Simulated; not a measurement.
# LaTeCl: one candidate of a structure search, part 3 of 3

Where does this trial cell of LaTeCl go when cell and atoms are let free?

DFT PBE, scalar-relativistic, plane waves, PAW.

## (4) Relaxing again on a mesh for the new cell

Contents of input.yaml:

```yaml
crystal:
  lattice:
    - [5.3485403985, 0.0, 0.0]
    - [-2.6742701993, 4.6319718583, 0.0]
    - [0.0, 0.0, 3.4043854319]
  atoms:
    - { symbol: La, position: [0.0, 0.0, 0.0] }
    - { symbol: Te, position: [0.3333333333, 0.6666666667, 0.5] }
    - { symbol: Cl, position: [0.6666666667, 0.3333333333, 0.5] }
basis:
  ecutwfc: 420
kpoints:
  mp_grid: { grid: [12, 12, 14] }
hamiltonian:
  xc: pbe
scf:
  occupations: { method: gaussian, width: 0.1 }
output:
  forces: true
  stress: true
  eigenvalues: true
  write_density: true
  write_potential: true
  elf: true
  volumetric_format: npy
relax:
  adjacent_minimum: "off"
  f_tol: 0.01
  max_steps: 80
  cell: { stress_tol: 0.05 }
```

Launch:

```
$ dft run input.yaml --threads 1 --pin off --max-ram 2048MiB --backend cpu --events-out ev --progress --plain --runs-dir out
```

The log of the run, shortened:

```text
Warning: RAYON_NUM_THREADS=1 ignored (pool sized by the plan → 1); use --threads N
[...]
Pseudopotentials: kind: paw
Pseudopotential: La, paw, valence charge 11, recommended cutoff 420 eV (normal), La.paw
Pseudopotential: Te, paw, valence charge 16, recommended cutoff 420 eV (normal), Te.paw
Pseudopotential: Cl, paw, valence charge 7, recommended cutoff 420 eV (normal), Cl.paw
Functional definition: PBE
[...]
Crystal: 3 atoms, lattice volume = 84.341 Å³
[...]
  cell:  # Å, volume = 84.3973 Å³
    - [5.344957334992609, 2.8848169190191954e-11, 0.0]
    - [-2.6724786675212875, 4.628868834233147, 0.0]
    - [0.0, 0.0, 3.4112174300392564]
  atoms:
    - { symbol: La, position: [-1.012171098730345e-34, 1.0163768038811863e-34, 0.0] }
    - { symbol: Te, position: [0.3333333333333333, 0.6666666666666667, 0.5000000000000001] }
    - { symbol: Cl, position: [0.6666666666666666, 0.33333333333333337, 0.5000000000000001] }
```

It took 1.8 min on 1 thread of Arm Neoverse V2, shared host; peak memory 0.53 GiB.

The steps of the relaxation:

```
step  E - E(step 1) (eV/cell)  largest force component (eV/Å)  pressure (GPa)  volume (Å³)
   1                   0.0000                          0.0000            0.02        84.34
   2                  -0.0001                          0.0000            0.01        84.40
   3                  -0.0001                          0.0000            0.00        84.40
   4                  -0.0001                          0.0000            0.00        84.40
```

Step 1 is the start. Step 4 repeats the geometry before it on a plane-wave basis chosen anew for that cell, so its energy need not be comparable with the rows above.

|  | before | after | change |
| --- | --- | --- | --- |
| a (Å) | 5.349 | 5.345 | -0.1 % |
| b (Å) | 5.349 | 5.345 | -0.1 % |
| c (Å) | 3.404 | 3.411 | +0.2 % |
| volume (Å³/atom) | 28.11 | 28.13 | +0.1 % |
| shortest distance (Å) | 3.088 | 3.086 | -0.1 % |
| space group (0.01 Å) | P-6m2 | P-6m2 | same |

Forces and stress were held to the start's 12 operations: a distortion of lower symmetry was not tested.

Density in a lattice plane of the grid's cell (edges 5.34 and 5.34 Å, at 0.500 of the third edge), which holds Te and Cl.

Ten even steps from ' ' (0.05 e/Å³) to '@' (16.46 e/Å³):
```
                                                
                                                
                                                
                ..::::..                        
            ..::==++==::                        
          ..--**@@%%++::                        
          ::++%%@@##==..                        
          ::++##**--..                          
          ..::--::                              
                                                
                                  ....          
                                                
                                                
                                    ..          
                                                
                                                
                                                
                                                
                                                
                                                
```
Columns run along the first of these edges and rows up along the second, over one cell in 24 and 20 even steps from the bottom left corner. Atoms in the plane (fractional): Te at (0.33, 0.67), Cl at (0.67, 0.33).

ELF in the same plane.

Ten even steps from '0' (0.01) to '9' (0.87):
```
222223455444444554322222
222356777655567776422222
123578876555568886421111
125788654334568985311111
146886420002468864210001
247764200002567631111111
146653002014565311233321
135542000135542124677531
135543212455421368998741
135655455653225899999852
136766677531268999999852
147888876313689876899841
147888752126898534799741
245666421258997447999621
133433211479998789997411
122221112589999999974211
122111012578999998641001
222110011345666654210011
222111111122222211111112
322111122111111122111122
```
Columns run along the first of these edges and rows up along the second, over one cell in 24 and 20 even steps from the bottom left corner. Atoms in the plane (fractional): Te at (0.33, 0.67), Cl at (0.67, 0.33).

Both are smooth fields of the valence electrons: close to the nuclei they are not physical.

Outside the cores ELF peaks at 0.88 in the shell around Cl, 0.8 Å from Cl; 0.80 beside Te, off the lines to its neighbours, 1.4 Å from Te.

## (5) Changing settings: ecutwfc 600 eV, lower_state_search standard

Contents of input.yaml:

```yaml
crystal:
  lattice:
    - [5.344957335, 0.0, 0.0]
    - [-2.6724786675, 4.6288688342, 0.0]
    - [0.0, 0.0, 3.41121743]
  atoms:
    - { symbol: La, position: [0.0, 0.0, 0.0] }
    - { symbol: Te, position: [0.3333333333, 0.6666666667, 0.5] }
    - { symbol: Cl, position: [0.6666666667, 0.3333333333, 0.5] }
basis:
  ecutwfc: "600 eV"
kpoints:
  mp_grid: { grid: [12, 12, 14] }
hamiltonian:
  xc: pbe
scf:
  occupations: { method: gaussian, width: 0.1 }
  lower_state_search: standard
output:
  forces: true
  eigenvalues: true
  stress: true
```

Launch:

```
$ dft run input.yaml --threads 1 --pin off --max-ram 2048MiB --backend cpu --events-out ev --progress --plain --runs-dir out
```

The log of the run, shortened:

```text
Warning: RAYON_NUM_THREADS=1 ignored (pool sized by the plan → 1); use --threads N
[...]
Pseudopotentials: kind: paw
Pseudopotential: La, paw, valence charge 11, recommended cutoff 420 eV (normal), La.paw
Pseudopotential: Te, paw, valence charge 16, recommended cutoff 420 eV (normal), Te.paw
Pseudopotential: Cl, paw, valence charge 7, recommended cutoff 420 eV (normal), Cl.paw
Functional definition: PBE
[...]
Crystal: 3 atoms, lattice volume = 84.397 Å³
[...]
Fermi energy:    10.338318 eV
[...]
--- Forces (eV/Å), atoms counted from 1 ---
  atom   1  La    -0.00000000     0.00000000     0.00000000
  atom   2  Te     0.00000000    -0.00000000     0.00000000
  atom   3  Cl     0.00000000     0.00000000     0.00000000
[...]
--- Stress (GPa, compression-positive) ---
        0.000524       0.000000       0.000000
        0.000000       0.000524       0.000000
        0.000000       0.000000      -0.002223
  P = ⅓ Tr σ = -0.0004 GPa (-0.004 kbar)
--- Band table (eV; the first three rows and the last of 152) ---
[... band rows left out ...]
[...]
```

Run time: 40 s. Hardware: 1 thread of Arm Neoverse V2, shared host; peak memory 0.64 GiB.

| run | ending | energy change | pressure (GPa) | gap (eV) | force (eV/Å) | cycles | time |
| --- | --- | --- | --- | --- | --- | --- | --- |
| step 4 | converged | 0 | 0.0 | 0.00 | 0.00 | - | 1.8 min |
| variant | converged | -0.5 meV/atom | 0.0 | 0.00 | 0.00 | 8 | 40 s |

Changing the cutoff and search for lower states hardly moves the energy: -0.5 meV/atom.

## (6) Outcome

This closing draws on all 3 parts. Changes of volume or cell count from the first structure of part 1.

```
                                                              quantity                                                                       value
                                symmetry at the end (tolerance 0.05 Å)                                                 space group P-6m2 (No. 187)
                                                     conventional cell  a = 5.345 Å, b = 5.345 Å, c = 3.411 Å, α = 90.00°, β = 90.00°, γ = 120.00°
                                                                volume                                                               28.13 Å³/atom
energy over the elements (uncorrected; H, N, O, F and Cl as molecules)                                                               -1.19 eV/atom
                                                       gap on the mesh                                                                none (metal)
```

What this shows: The space group P-6m2 (No. 187) is kept, and the volume per atom shrinks by 15.1 % from the first guess. It lies below the elements, which doesn't yet make it stable: competing phases were not computed in this session. No finished test with a distortion of lower symmetry is shown, so the end may be a saddle point. Spin-orbit coupling is left out for La, Te.
